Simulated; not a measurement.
# CsGeCl3: a Ge vacancy, part 2 of 4

What does a Ge vacancy do to the electrons of CsGeCl3? The defect is relaxed in a supercell and its densities are compared with the perfect crystal's.

DFT PBE, scalar-relativistic, plane waves, PAW. The steps go on from the part before.

## Step 3: Relaxing the defect cell

Atoms within 3.2 Å of the site are nudged at random by about 0.03 Å and given small starting moments, so that symmetry and spin can break.

input.yaml

```yaml
crystal:
  lattice:
    - [7.693633, 4.441921, 6.356601]
    - [-7.693633, 4.441921, 6.356601]
    - [0.0, -8.883842, 6.356601]
  atoms:
    - { symbol: Cs, position: [0.499202, 0.499202, 0.499202] }
    - { symbol: Cs, position: [0.499202, 0.499202, 0.999202] }
    - { symbol: Cs, position: [0.499202, 0.999202, 0.499202] }
    - { symbol: Cs, position: [0.499202, 0.999202, 0.999202] }
    - { symbol: Cs, position: [0.999202, 0.499202, 0.499202] }
    - { symbol: Cs, position: [0.999202, 0.499202, 0.999202] }
    - { symbol: Cs, position: [0.999202, 0.999202, 0.499202] }
    - { symbol: Cs, position: [0.999202, 0.999202, 0.999202] }
    - { symbol: Ge, position: [0.257767, 0.257767, 0.757767] }
    - { symbol: Ge, position: [0.257767, 0.757767, 0.257767] }
    - { symbol: Ge, position: [0.257767, 0.757767, 0.757767] }
    - { symbol: Ge, position: [0.757767, 0.257767, 0.257767] }
    - { symbol: Ge, position: [0.757767, 0.257767, 0.757767] }
    - { symbol: Ge, position: [0.757767, 0.757767, 0.257767] }
    - { symbol: Ge, position: [0.757767, 0.757767, 0.757767] }
    - { symbol: Cl, position: [0.2488096436, 0.2502147814, 0.4751350755], spin: 0.5 }
    - { symbol: Cl, position: [0.2469500304, 0.2480767839, 0.9703765265], spin: 0.5 }
    - { symbol: Cl, position: [0.248356, 0.748356, 0.474319] }
    - { symbol: Cl, position: [0.248356, 0.748356, 0.974319] }
    - { symbol: Cl, position: [0.748356, 0.248356, 0.474319] }
    - { symbol: Cl, position: [0.748356, 0.248356, 0.974319] }
    - { symbol: Cl, position: [0.748356, 0.748356, 0.474319] }
    - { symbol: Cl, position: [0.748356, 0.748356, 0.974319] }
    - { symbol: Cl, position: [0.2485052677, 0.4730342363, 0.2485052972], spin: 0.5 }
    - { symbol: Cl, position: [0.248356, 0.474319, 0.748356] }
    - { symbol: Cl, position: [0.2462310168, 0.9771765545, 0.2464118225], spin: 0.5 }
    - { symbol: Cl, position: [0.248356, 0.974319, 0.748356] }
    - { symbol: Cl, position: [0.748356, 0.474319, 0.248356] }
    - { symbol: Cl, position: [0.748356, 0.474319, 0.748356] }
    - { symbol: Cl, position: [0.748356, 0.974319, 0.248356] }
    - { symbol: Cl, position: [0.748356, 0.974319, 0.748356] }
    - { symbol: Cl, position: [0.4679739429, 0.2472832297, 0.2481487594], spin: 0.5 }
    - { symbol: Cl, position: [0.474319, 0.248356, 0.748356] }
    - { symbol: Cl, position: [0.474319, 0.748356, 0.248356] }
    - { symbol: Cl, position: [0.474319, 0.748356, 0.748356] }
    - { symbol: Cl, position: [0.9736390433, 0.2505800745, 0.2533521216], spin: 0.5 }
    - { symbol: Cl, position: [0.974319, 0.248356, 0.748356] }
    - { symbol: Cl, position: [0.974319, 0.748356, 0.248356] }
    - { symbol: Cl, position: [0.974319, 0.748356, 0.748356] }
magnetization:
  spin_polarized: true
basis:
  ecutwfc: 420
  fft_grid_basis: typed
kpoints:
  mp_grid: { grid: [3, 3, 3] }
hamiltonian:
  xc: pbe
scf:
  occupations: { method: gaussian, width: 0.05 }
output:
  forces: true
  stress: false
  eigenvalues: false
  bader: false
  write_density: false
  volumetric_format: npy
  populations: true
relax:
  adjacent_minimum: "off"
  max_steps: 30
  f_tol: 0.05
```

The run is started by

```sh
$ dft run input.yaml --threads 4 --pin off --max-ram 10240MiB --backend cpu --events-out ev --progress --plain --runs-dir out
```

What it wrote:

```text
settings of this run that can trade accuracy for cost: output.eigenvalues: false. Do not mix this run's numbers with those of runs without the same settings; the input reference describes each key
Warning: RAYON_NUM_THREADS=4 ignored (pool sized by the plan → 4); use --threads N
Engine: dft, aarch64-unknown-linux-gnu
Pseudopotentials: kind: paw
Pseudopotential: Cs, paw, valence charge 9, recommended cutoff 420 eV (normal), Cs.paw
Pseudopotential: Ge, paw, valence charge 14, recommended cutoff 420 eV (normal), Ge.paw
Pseudopotential: Cl, paw, valence charge 7, recommended cutoff 420 eV (normal), Cl.paw
Functional definition: PBE
  parameter kappa = 0.804
  parameter beta = 0.06672455060314922
  exchange = pbe_x(kappa = kappa, mu = beta*pi^2/3)
  correlation = pbe_c(beta = beta)
Crystal: 39 atoms, lattice volume = 1303.402 Å³
Basis set: ecut = 420 eV, 25485 PW (Γ), exchange–correlation on 150×150×150 points (8 copies of the dense FFT grid, shifted against one another)
Bands: 210, of which v1, the nominal top of the filled ones, is band 169 counted from 1 (168 counted from 0)
Symmetry: 1 space group operations
Space group: P1 (ITA 1), of the structure as read, at distance tolerance 1.1e-4 Å
Magnetic group: BNS 1.1 (UNI 1), of the structure as read, at distance tolerance 1.1e-4 Å
k-points: 14 of 27 (time reversal used)
Non-local potential: Cs, projectors of the file, l = 0: 3, l = 1: 2, l = 2: 2, l = 3: 2
Non-local potential: Ge, projectors of the file, l = 0: 2, l = 1: 2, l = 2: 3, l = 3: 1
Non-local potential: Cl, projectors of the file, l = 0: 2, l = 1: 2, l = 2: 2
PAW form: soft (Blöchl's): semilocal exchange-correlation on the pseudo side does not see the compensation charge
PAW one-centre angular grid: Cs, 194 points (default); XC on 64 Gauss nodes
PAW one-centre angular grid: Ge, 590 points (default); XC on 64 Gauss nodes
PAW one-centre angular grid: Cl, 110 points (default); XC on 64 Gauss nodes
Initial density: superposition of atomic densities (chi_scale 0.1, normalization cell, long waves kept (reshape's long-wave potential 0.12 eV rms))
Starting moments: Σ|m| = 3 μB on 6 of 39 sites
Initial wavefunctions: pseudopotential atomic-orbital guess
Functional: x = pbe(κ = 0.804, μ = 0.2195149727645171), c = pbe(β = 0.06672455060314922)
SCF iter   1: F=—  HF=-101401.153246 eV  |F-HF|=—  |Δ(HF+E_count)|=         —  Δρ=1.76e-2 (↑1.76e-2 ↓1.70e-2)  dr2=2.60e1  dr2_m=2.01e-1  M=1.722 μB ∫|m|=1.933 μB  β_m=0.30  ethr=3.10e-3  ⟨swp⟩=10.0  Hψ=28669  notcnv=0  defer=206
preconditioner: auto → Kerker (q_TF=auto, 2.179 Å⁻¹)  [metal: Δε(μ)=0.022 eV  Ē_g=10.534 eV  σ=0.050 eV  W_gap=0.24  n_scr=250 (ndim 8)  ℏωp=16.3 eV  f_vac=0.013  D(μ)=7.94/eV (n_scr^D=26)]
spin=Collinear: Kerker preconditioning applied to the charge; magnetization (m = ρ↑ − ρ↓) channel mixes plain (no charge-response kernel on spin).
SCF iter   2: F=—  HF=-101396.924710 eV  |F-HF|=—  |Δ(HF+E_count)|=    4.23e0  Δρ=1.22e-2 (↑1.22e-2 ↓1.15e-2)  dr2=1.48e1  dr2_m=1.13e-1  M=1.464 μB ∫|m|=1.663 μB  β_m=0.30  ethr=3.10e-3  ⟨swp⟩=2.0  Hψ=6973  notcnv=0  defer=915
SCF iter   3: F=—  HF=-101392.022582 eV  |F-HF|=—  |Δ(HF+E_count)|=    4.90e0  Δρ=5.41e-3 (↑4.56e-3 ↓5.41e-3)  dr2=4.06e0  dr2_m=8.03e-2  M=1.313 μB ∫|m|=1.481 μB  β_m=0.30  ethr=3.10e-3  ⟨swp⟩=2.6  Hψ=8987  notcnv=0  defer=917
SCF iter   4: F=—  HF=-101390.600999 eV  |F-HF|=—  |Δ(HF+E_count)|=    1.42e0  Δρ=3.60e-3 (↑3.29e-3 ↓3.60e-3)  dr2=1.27e0  dr2_m=3.45e-2  M=1.476 μB ∫|m|=1.610 μB  β_m=0.30  ethr=1.20e-3  ⟨swp⟩=2.7  Hψ=9911  notcnv=0  defer=888
SCF iter   5: F=—  HF=-101390.195980 eV  |F-HF|=—  |Δ(HF+E_count)|=   4.05e-1  Δρ=2.67e-3 (↑2.47e-3 ↓2.67e-3)  dr2=4.73e-1  dr2_m=2.03e-2  M=1.510 μB ∫|m|=1.637 μB  β_m=0.30  ethr=3.76e-4  ⟨swp⟩=2.0  Hψ=8093  notcnv=0  defer=888
SCF iter   6: F=—  HF=-101390.131423 eV  |F-HF|=—  |Δ(HF+E_count)|=   6.46e-2  Δρ=1.70e-3 (↑1.70e-3 ↓1.52e-3)  dr2=1.54e-1  dr2_m=1.00e-2  M=1.480 μB ∫|m|=1.594 μB  β_m=0.30  ethr=1.40e-4  ⟨swp⟩=2.6  Hψ=11674  notcnv=0  defer=873
SCF iter   7: F=—  HF=-101390.139703 eV  |F-HF|=—  |Δ(HF+E_count)|=   8.28e-3  Δρ=9.90e-4 (↑9.90e-4 ↓9.33e-4)  dr2=4.77e-2  dr2_m=5.91e-3  M=1.495 μB ∫|m|=1.607 μB  β_m=0.30  ethr=4.55e-5  ⟨swp⟩=2.1  Hψ=7337  notcnv=0  defer=873
SCF iter   8: F=—  HF=-101390.151033 eV  |F-HF|=—  |Δ(HF+E_count)|=   1.13e-2  Δρ=6.93e-4 (↑6.44e-4 ↓6.93e-4)  dr2=1.28e-2  dr2_m=3.24e-3  M=1.493 μB ∫|m|=1.602 μB  β_m=0.30  ethr=1.41e-5  ⟨swp⟩=2.4  Hψ=9362  notcnv=0  defer=873
SCF iter   9: F=—  HF=-101390.157169 eV  |F-HF|=—  |Δ(HF+E_count)|=   6.14e-3  Δρ=4.71e-4 (↑4.29e-4 ↓4.71e-4)  dr2=6.92e-3  dr2_m=2.00e-3  M=1.502 μB ∫|m|=1.611 μB  β_m=0.30  ethr=3.79e-6  ⟨swp⟩=2.0  Hψ=9476  notcnv=0  defer=873
Mixer restart at iter 9: flushing history
spin-set hold released at iteration 9 (site moments contracting): the magnetisation degrees of freedom join the quasi-Newton model from the next iteration; the mixer history was flushed
SCF iter  10: F=—  HF=-101390.158545 eV  |F-HF|=—  |Δ(HF+E_count)|=   1.38e-3  Δρ=3.50e-4 (↑3.26e-4 ↓3.50e-4)  dr2=5.28e-3  dr2_m=1.11e-3  M=1.502 μB ∫|m|=1.610 μB  β_m=0.65  ethr=2.05e-6  ⟨swp⟩=1.0  Hψ=5007  notcnv=0  defer=873
SCF iter  11: F=—  HF=-101390.161229 eV  |F-HF|=—  |Δ(HF+E_count)|=   2.68e-3  Δρ=9.23e-5 (↑6.45e-5 ↓9.23e-5)  dr2=2.37e-3  dr2_m=1.56e-5  M=1.506 μB ∫|m|=1.615 μB  β_m=0.70  ethr=1.56e-6  ⟨swp⟩=2.0  Hψ=7970  notcnv=0  defer=873
SCF iter  12: F=—  HF=-101390.161366 eV  |F-HF|=—  |Δ(HF+E_count)|=   1.37e-4  Δρ=8.51e-5 (↑5.78e-5 ↓8.51e-5)  dr2=1.09e-3  dr2_m=3.53e-5  M=1.505 μB ∫|m|=1.614 μB  β_m=0.85  ethr=7.00e-7  ⟨swp⟩=2.0  Hψ=6639  notcnv=0  defer=873
SCF iter  13: F=—  HF=-101390.161355 eV  |F-HF|=—  |Δ(HF+E_count)|=   1.11e-5  Δρ=9.51e-5 (↑3.28e-5 ↓9.51e-5)  dr2=5.28e-4  dr2_m=2.80e-5  M=1.502 μB ∫|m|=1.610 μB  β_m=0.77  ethr=3.24e-7  ⟨swp⟩=2.0  Hψ=7980  notcnv=0  defer=873
SCF iter  14: F=—  HF=-101390.161296 eV  |F-HF|=—  |Δ(HF+E_count)|=   5.91e-5  Δρ=3.23e-5 (↑2.13e-5 ↓3.23e-5)  dr2=1.92e-4  dr2_m=2.89e-6  M=1.501 μB ∫|m|=1.610 μB  β_m=0.89  ethr=1.56e-7  ⟨swp⟩=2.0  Hψ=9850  notcnv=0  defer=873
SCF iter  15: F=—  HF=-101390.161274 eV  |F-HF|=—  |Δ(HF+E_count)|=   2.18e-5  Δρ=1.11e-5 (↑1.05e-5 ↓1.11e-5)  dr2=6.88e-5  dr2_m=1.11e-7  M=1.501 μB ∫|m|=1.608 μB  β_m=0.94  ethr=5.68e-8  ⟨swp⟩=2.0  Hψ=6817  notcnv=0  defer=873
SCF iter  16: F=—  HF=-101390.161267 eV  |F-HF|=—  |Δ(HF+E_count)|=   6.80e-6  Δρ=1.30e-5 (↑5.53e-6 ↓1.30e-5)  dr2=1.59e-5  dr2_m=5.06e-7  M=1.501 μB ∫|m|=1.609 μB  β_m=0.97  ethr=1.85e-8  ⟨swp⟩=3.0  Hψ=13725  notcnv=0
SCF iter  17: F=-101390.161258 eV  HF=-101390.161266 eV  |F-HF|=8.07e-6  |Δ(HF+E_count)|=   8.06e-7  Δρ=9.68e-6 (↑5.26e-6 ↓9.68e-6)  dr2=8.06e-6  dr2_m=1.78e-7  M=1.501 μB ∫|m|=1.609 μB  ethr=4.70e-9  ⟨swp⟩=3.0  Hψ=15400  notcnv=0
SCF 1 converged in 17 iterations: F = -101390.161258 eV  dr2 = 8.06e-6
relax step   1: F+E_penalty+E_count = -101390.16125810 eV  Δ(F+E_penalty+E_count) = +0.000e0 eV  max|allowed force component| = 5.617e-1 eV/Å  Δτ_max = 0.0000 Å  (17 SCF iters, dr2 threshold 6.25e-5 eV, accepted)
[... 22 lines left out ...]
relax step   2: F+E_penalty+E_count = -101390.62577201 eV  Δ(F+E_penalty+E_count) = -4.645e-1 eV  max|allowed force component| = 5.960e-1 eV/Å  Δτ_max = 0.1078 Å  (11 SCF iters, dr2 threshold 1.97e-5 eV, accepted)
[... 17 lines left out ...]
relax step   3: F+E_penalty+E_count = -101391.17607251 eV  Δ(F+E_penalty+E_count) = -5.503e-1 eV  max|allowed force component| = 3.760e-1 eV/Å  Δτ_max = 0.1999 Å  (12 SCF iters, dr2 threshold 2.22e-5 eV, accepted)
[... 14 lines left out ...]
relax step   4: F+E_penalty+E_count = -101391.36563084 eV  Δ(F+E_penalty+E_count) = -1.896e-1 eV  max|allowed force component| = 7.150e-2 eV/Å  Δτ_max = 0.2000 Å  (9 SCF iters, dr2 threshold 5.63e-5 eV, accepted)
[... 14 lines left out ...]
relax step   5: F+E_penalty+E_count = -101391.37775563 eV  Δ(F+E_penalty+E_count) = -1.212e-2 eV  max|allowed force component| = 3.450e-2 eV/Å  Δτ_max = 0.0664 Å  (10 SCF iters, accepted)
[... 17 lines left out ...]
relax step   6: F+E_penalty+E_count = -101391.38515726 eV  Δ(F+E_penalty+E_count) = -7.402e-3 eV  max|allowed force component| = 3.842e-2 eV/Å  Δτ_max = 0.0512 Å  (13 SCF iters, accepted)
SCF converged after 13 iterations
Magnetization: 1.1348 μB (169.5674 up, 168.4326 down)
Absolute magnetization: 1.1921 μB (∫|ρ↑−ρ↓|, with the PAW one-centre terms)
Spin contamination: 0.0031 ħ² per cell (⟨S²⟩ above its minimum at these occupations)
Per-site moments (μB) at R_I (Å): [(-0.0001272363901925635, 1.5235834580742595), (-0.00010488837849697605, 1.5131576257030708), (-0.00010488533034106743, 1.5130626963818135), (-9.862026923277017e-5, 1.5132478354257806), (-0.00010563779331246684, 1.5148038945431166), (-9.96827728667077e-5, 1.5160193971339142), (-9.960257766007986e-5, 1.5165119840983858), (-9.905558776745463e-5, 1.5209093411519878), (0.06714585764028655, 0.9841370682885952), (0.06720967555974361, 0.9840767575757855), (0.015026243715570308, 0.9741579560763801), (0.06685739861916248, 0.9845437738013374), (0.015016326776465604, 0.9742430263279717), (0.015010198363133763, 0.9744002867588708), (0.0036704967204924314, 0.9849250967364339), (0.06254807472073624, 1.0379631933090834), (0.05988089287835952, 1.0303135039179898), (0.022732851865665947, 0.9840767575757855), (0.012541959583277347, 0.9909699138758429), (0.022667266121350144, 0.9846608274265888), (0.012489354786460122, 0.9914002629238083), (0.003644587040964295, 0.9744002867588708), (0.0016271129690454262, 0.9851606047741887), (0.06260078651218938, 1.037873660081999), (0.022748200989182937, 0.9841370682885952), (0.059885580852341705, 1.0300778624977922), (0.012531154387406115, 0.9910465846924223), (0.022681218280845544, 0.9845437738013374), (0.0036526305263930568, 0.9742430263279717), (0.012471106607606315, 0.9913336863789084), (0.0016298937093598706, 0.9851890755830878), (0.06191295831328019, 1.03652740460493), (0.022764567056978185, 0.9843012453034576), (0.0227521684767268, 0.9842570910561714), (0.00365351803024636, 0.9741579560763801), (0.05998626325325166, 1.031542911064036), (0.012512298984106562, 0.9911129539644733), (0.012506322588922035, 0.9911537692684135), (0.001621858646871766, 0.9849250967364339)]
Free energy (F): -101391.385157 eV
Harris-Foulkes:  -101391.385157 eV  (|F-HF|=1.58e-8)
Internal energy: -101391.373811 eV  (E = F + TS)
E sigma→0 (E₀):  -101391.379484 eV
Entropy (-TS):   -0.011346 eV (-0.291 meV/atom)
Fermi energy:    2.917606 eV
--- Per-component energies (eV) ---
  E_band       = -2555.950962
  E_kinetic    = 5755.456144
  E_local      = -31322.360760  (includes V_loc(G=0)·N_el)
  E_nonlocal   = 3822.410323
  E_hartree    = 12890.742438
  E_xc         = -4489.001124
  E_vxc        = -4381.956518  (∫ρ·V_xc dr)
  E_paw        = -70457.298621  (= ΣΔE_a)
  E_vpaw       = -2210.989294  (= ΣTr[D̂ρ^β])
  E_aug_tail   = 0.004340  (compensation charges beyond the density's cutoff)
  E_ewald      = -17591.326551
  E_smearing   = -0.011346  (= −TS)
  E_closure    = -0.000000  (closes the sum)
  Σ components = -101391.385157   (vs F -101391.385157, Δ=0.00e0)
--- Forces (eV/Å), atoms counted from 1 ---
  atom   1  Cs    -0.00212121    -0.00220582     0.00749780
  atom   2  Cs    -0.00269184     0.00792236    -0.01694741
  atom   3  Cs     0.00517757    -0.00635447    -0.01547108
  atom   4  Cs    -0.00070633     0.00085006    -0.00186499
  atom   5  Cs    -0.00429924    -0.00313443    -0.01140032
  atom   6  Cs     0.00147623     0.00230857     0.00080093
  atom   7  Cs     0.00178747     0.00014076     0.00163724
  atom   8  Cs     0.00090577     0.00111364     0.00159225
  atom   9  Ge    -0.00197358     0.00581492     0.01840410
  atom  10  Ge     0.00225430    -0.00547709     0.01927840
  atom  11  Ge    -0.00117198    -0.00035185    -0.01309049
  atom  12  Ge     0.00485317    -0.00058397     0.01971270
  atom  13  Ge     0.00224733    -0.00208508    -0.01105821
  atom  14  Ge    -0.00084812     0.00191286    -0.00987022
  atom  15  Ge    -0.00051509     0.00028507     0.03841487
  atom  16  Cl     0.00022131     0.00195654    -0.01268100
  atom  17  Cl     0.00148791    -0.00543789     0.00767271
  atom  18  Cl     0.00030802     0.00675010     0.00590972
  atom  19  Cl    -0.00388940     0.00517715    -0.00070215
  atom  20  Cl     0.00315388     0.01060782     0.00658708
  atom  21  Cl     0.00112399     0.00547602    -0.00400272
  atom  22  Cl     0.00060493    -0.00242447     0.00456841
  atom  23  Cl     0.00005194     0.01352168    -0.01204935
  atom  24  Cl     0.00369167    -0.00046944    -0.01390982
  atom  25  Cl     0.00783950    -0.00375832     0.00585581
  atom  26  Cl    -0.00632261     0.00519145     0.00889873
  atom  27  Cl     0.00380633    -0.00630348    -0.00165569
  atom  28  Cl     0.00778357    -0.00259447     0.00612789
  atom  29  Cl    -0.00340968     0.00267090     0.00603631
  atom  30  Cl     0.00576627    -0.00219458    -0.00375150
  atom  31  Cl     0.01334957    -0.00755424    -0.01236439
  atom  32  Cl    -0.01140768    -0.00527892    -0.02027385
  atom  33  Cl    -0.00773344    -0.00197860     0.00326825
  atom  34  Cl    -0.00284565    -0.00420239     0.00207453
  atom  35  Cl     0.00416270     0.00254513     0.00588889
  atom  36  Cl     0.00170761     0.00189576     0.00925279
  atom  37  Cl    -0.00442003    -0.00491624    -0.00293329
  atom  38  Cl    -0.00607793    -0.00133507    -0.00349285
  atom  39  Cl    -0.01333489    -0.00750773    -0.01201098
  max |Σ_I F_I| component: 5.09e-5 eV/Å
--- Relaxed structure (6 steps of the walk, 6 accepted, 0 SCFs on fresh bases) ---
  F+E_penalty+E_count = -101391.38515726 eV   max|allowed force component| = 3.842e-2 eV/Å
  atoms:
    - { symbol: Cs, position: [0.4825029662678229, 0.48271645730218055, 0.48251554581626016] }
    - { symbol: Cs, position: [0.4864538810856742, 0.48644461899164976, 1.0116491441332072] }
    - { symbol: Cs, position: [0.4863405358718379, 1.0116536422622042, 0.4862283209203789] }
    - { symbol: Cs, position: [0.48760238177388315, 1.0098931469860015, 1.0098960761392497] }
    - { symbol: Cs, position: [1.0110632961621437, 0.4862686956672443, 0.4861403309829792] }
    - { symbol: Cs, position: [1.0092631031363208, 0.48774054298920544, 1.0100133943077634] }
    - { symbol: Cs, position: [1.0092248957737975, 1.0099087335425823, 0.48767905348338886] }
    - { symbol: Cs, position: [1.009833752613655, 1.010420452659014, 1.0103812594880868] }
    - { symbol: Ge, position: [0.25817659094818884, 0.2584217013945453, 0.7474221879227071] }
    - { symbol: Ge, position: [0.25816416129068454, 0.7475174437577279, 0.25825087414980663] }
    - { symbol: Ge, position: [0.2575263545907708, 0.7599092873952061, 0.7597903528869894] }
    - { symbol: Ge, position: [0.7470052651335513, 0.2586197586211119, 0.25847646457715623] }
    - { symbol: Ge, position: [0.7596316380566106, 0.2579204315903619, 0.7598461783194947] }
    - { symbol: Ge, position: [0.7596053584944052, 0.7599863038654222, 0.25779196905295704] }
    - { symbol: Ge, position: [0.7590077880560736, 0.7593528692265047, 0.7591664557331347] }
    - { symbol: Cl, position: [0.24545975835126654, 0.24534718530594907, 0.5180070395299344] }
    - { symbol: Cl, position: [0.24657114780983175, 0.24736079935335586, 0.9756851869003904] }
    - { symbol: Cl, position: [0.24295763015194016, 0.7434781111940539, 0.47622321673644086] }
    - { symbol: Cl, position: [0.24377197717944432, 0.7470407643431591, 0.9791061637063014] }
    - { symbol: Cl, position: [0.742547906577461, 0.243521944638021, 0.4765804125686302] }
    - { symbol: Cl, position: [0.7474592593501154, 0.24426886702069583, 0.9792980911596281] }
    - { symbol: Cl, position: [0.7459043646687356, 0.7465517078458186, 0.4733893350768621] }
    - { symbol: Cl, position: [0.7458136406050074, 0.7461054341877935, 0.9771988084036229] }
    - { symbol: Cl, position: [0.24541963813716625, 0.5181114734761617, 0.2453693938112515] }
    - { symbol: Cl, position: [0.24287380021713179, 0.4763998840370361, 0.7432449579497183] }
    - { symbol: Cl, position: [0.24657253595063344, 0.9757258747316804, 0.24712335567283597] }
    - { symbol: Cl, position: [0.2438221480283292, 0.9792547076757512, 0.7471138338610593] }
    - { symbol: Cl, position: [0.7428518602259451, 0.47670269033697693, 0.24339928187092133] }
    - { symbol: Cl, position: [0.7459803624767541, 0.4734841191673886, 0.7463856834076715] }
    - { symbol: Cl, position: [0.747327579086718, 0.9794151199430903, 0.2440826140434869] }
    - { symbol: Cl, position: [0.7456352638812853, 0.9773785919438064, 0.7458551292453732] }
    - { symbol: Cl, position: [0.5179667663420866, 0.24529790250449812, 0.24513545454496197] }
    - { symbol: Cl, position: [0.47620883728501706, 0.24328945674367677, 0.7439231894029317] }
    - { symbol: Cl, position: [0.47619411007776563, 0.744103506696854, 0.24322944793198947] }
    - { symbol: Cl, position: [0.47307482103193116, 0.7463417277783166, 0.746312884417372] }
    - { symbol: Cl, position: [0.9755598305453261, 0.24735085264698825, 0.24750747667919704] }
    - { symbol: Cl, position: [0.9789729302627372, 0.24417962546308802, 0.7468395333414121] }
    - { symbol: Cl, position: [0.9789679962997038, 0.7470953079488334, 0.24416538097134438] }
    - { symbol: Cl, position: [0.9769638109022445, 0.7459569190660421, 0.7456771235531005] }
--- Löwdin populations: 39 sites ---
  site symbol       q [e]    m [muB]
     0     Cs      8.2052     0.0006
     1     Cs      8.2058    -0.0001
     2     Cs      8.2059    -0.0001
     3     Cs      8.2061    -0.0004
     4     Cs      8.2059    -0.0001
     5     Cs      8.2061    -0.0004
     6     Cs      8.2062    -0.0004
     7     Cs      8.2062    -0.0004
     8     Ge     13.4229     0.1101
     9     Ge     13.4230     0.1102
    10     Ge     13.4760     0.0279
    11     Ge     13.4237     0.1095
    12     Ge     13.4762     0.0278
    13     Ge     13.4764     0.0278
    14     Ge     13.4825     0.0083
    15     Cl      7.4461     0.0762
    16     Cl      7.4380     0.0738
    17     Cl      7.3533     0.0260
    18     Cl      7.3574     0.0136
    19     Cl      7.3539     0.0259
    20     Cl      7.3582     0.0135
    21     Cl      7.3490     0.0045
    22     Cl      7.3612     0.0017
    23     Cl      7.4461     0.0762
    24     Cl      7.3533     0.0260
    25     Cl      7.4379     0.0738
    26     Cl      7.3575     0.0136
    27     Cl      7.3539     0.0259
    28     Cl      7.3489     0.0045
    29     Cl      7.3582     0.0135
    30     Cl      7.3611     0.0017
    31     Cl      7.4455     0.0755
    32     Cl      7.3535     0.0261
    33     Cl      7.3536     0.0260
    34     Cl      7.3488     0.0045
    35     Cl      7.4396     0.0739
    36     Cl      7.3577     0.0136
    37     Cl      7.3578     0.0136
    38     Cl      7.3608     0.0017
  spilling = 0.003316 (of n_electrons = 338.000000)
settings of this run that can trade accuracy for cost: output.eigenvalues: false. Do not mix this run's numbers with those of runs without the same settings; the input reference describes each key
```

It took 39 min on 4 threads of Arm Neoverse V1, shared host; peak memory 8 GiB.

| step | energy from step 1 (eV) | largest force component (eV/Å) |
| --- | --- | --- |
| 1 | 0.000 | 0.562 |
| 2 | -0.465 | 0.596 |
| 3 | -1.015 | 0.376 |
| 4 | -1.204 | 0.071 |
| 5 | -1.216 | 0.035 |
| 6 | -1.224 | 0.038 |

(Continued in part 3 of 4.)
